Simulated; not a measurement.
Molecular dynamics of Ca$_{4}$H$_{7}$O$_{8}$

input.yaml

```yaml
accuracy: low
crystal:
  lattice:
    - [-1.810425, 3.135748, 4.91971]
    - [3.62085, 0.0, 4.91971]
    - [3.62085, 6.271496, 0.0]
  atoms:
    - { symbol: Ca, position: [0.0, 0.0, 0.0] }
    - { symbol: H, position: [0.1148333, 0.4481667, 0.10925] }
    - { symbol: O, position: [0.2831667, 0.9498333, 0.19175] }
    - { symbol: O, position: [0.2168333, 0.5501667, 0.05825] }
    - { symbol: Ca, position: [0.0, 0.0, 0.5] }
    - { symbol: H, position: [0.3851667, 0.0518333, 0.64075] }
    - { symbol: H, position: [0.1148333, 0.4481667, 0.60925] }
    - { symbol: O, position: [0.2831667, 0.9498333, 0.69175] }
    - { symbol: O, position: [0.2168333, 0.5501667, 0.55825] }
    - { symbol: Ca, position: [0.5, 0.5, 0.25] }
    - { symbol: H, position: [0.8851667, 0.5518333, 0.39075] }
    - { symbol: H, position: [0.6148333, 0.9481667, 0.35925] }
    - { symbol: O, position: [0.7831667, 0.4498333, 0.44175] }
    - { symbol: O, position: [0.7168333, 0.0501667, 0.30825] }
    - { symbol: Ca, position: [0.5, 0.5, 0.75] }
    - { symbol: H, position: [0.8851667, 0.5518333, 0.89075] }
    - { symbol: H, position: [0.6148333, 0.9481667, 0.85925] }
    - { symbol: O, position: [0.7831667, 0.4498333, 0.94175] }
    - { symbol: O, position: [0.7168333, 0.0501667, 0.80825] }
basis:
  ecutwfc: 420.0
kpoints:
  mp_grid: { grid: [2, 2, 2] }
hamiltonian:
  xc: pbe
  dispersion: d3bj
scf:
  occupations: { method: fermi_dirac, width: 0.05 }
  lower_state_search: "off"
md:
  timestep: 0.5
  n_steps: 90
  ensemble: nvt_langevin
  temperature: 1200.0
  initial_velocities: maxwell_boltzmann
  seed: 631018
  friction: 0.01
```

Run as:

```bash
$ dft run input.yaml --threads 1 --pin off --max-ram 3072MiB --backend cpu --events-out ev --progress --plain --runs-dir out
```

It starts from an unrelaxed structure (largest force component 1.38 eV/Å).

Output, in part (step lines):

```
md step     0: t =     0.00 fs  T =  1136.8 K  F+E_penalty+E_count = -11934.57156053 eV  E_kin = 2.792016 eV  (15 SCF iters)
[... lines left out ...]
```

The steps, from the saved trajectory:

```
time (fs)  T (K)  potential energy less start (eV)
      0.0   1137                             0.000
      1.5   1141                             0.120
      3.0   1016                             0.367
      4.5   1093                             0.096
      6.0    976                             0.485
      7.5    767                             0.886
      9.0    818                             0.784
     10.5    821                             0.694
     12.0    716                             1.185
     13.5    817                             1.072
     15.0    729                             1.187
     16.5    543                             1.487
     18.0    532                             1.520
     19.5    635                             1.342
     21.0    676                             1.370
     22.5    658                             1.404
     24.0    700                             1.243
     25.5    668                             1.389
     27.0    637                             1.469
     28.5    712                             1.322
     30.0    740                             1.216
     31.5    727                             1.324
     33.0    692                             1.345
     34.5    663                             1.362
     36.0    589                             1.610
     37.5    593                             1.680
     39.0    686                             1.616
     40.5    670                             1.651
     42.0    612                             1.837
     43.5    674                             1.781
     45.0    606                             1.986
```

All steps were run. The mean temperature of the second half is 45 % below the set value. A run of 0.045 ps of so small a system gives no equilibrium averages. Limits of this set-up: coarse k mesh, odd electron count without spin, low accuracy level.

Mean squared displacements from the first frame to the last, about the centre of mass: Ca 0.07 Å², H 0.26 Å², O 0.10 Å².

Last frame:

```xyz
19
Lattice="-1.8104 3.1357 4.9197 3.6208 0.0000 4.9197 3.6208 6.2715 0.0000" Properties=species:S:1:pos:R:3
Ca -0.188 -0.075 -0.273
H 1.592 1.582 2.692
O 3.530 2.673 6.117
O 1.775 1.086 3.497
Ca 1.722 3.084 0.167
H 2.187 5.513 2.043
H 4.299 4.309 3.078
O 5.640 5.307 5.992
O 3.652 4.398 3.871
Ca 1.760 3.123 4.783
H 1.650 5.011 7.114
H 3.730 4.512 8.004
O 1.972 5.147 6.186
O -0.188 4.198 4.021
Ca 3.479 6.319 5.265
H 3.742 8.937 7.164
H 5.122 7.299 7.618
O 3.914 8.345 6.302
O 1.846 7.224 3.689
```

Time of the run: 9.7 min on 1 thread of Arm Neoverse V1, on a shared host, peak memory 0.53 GiB.
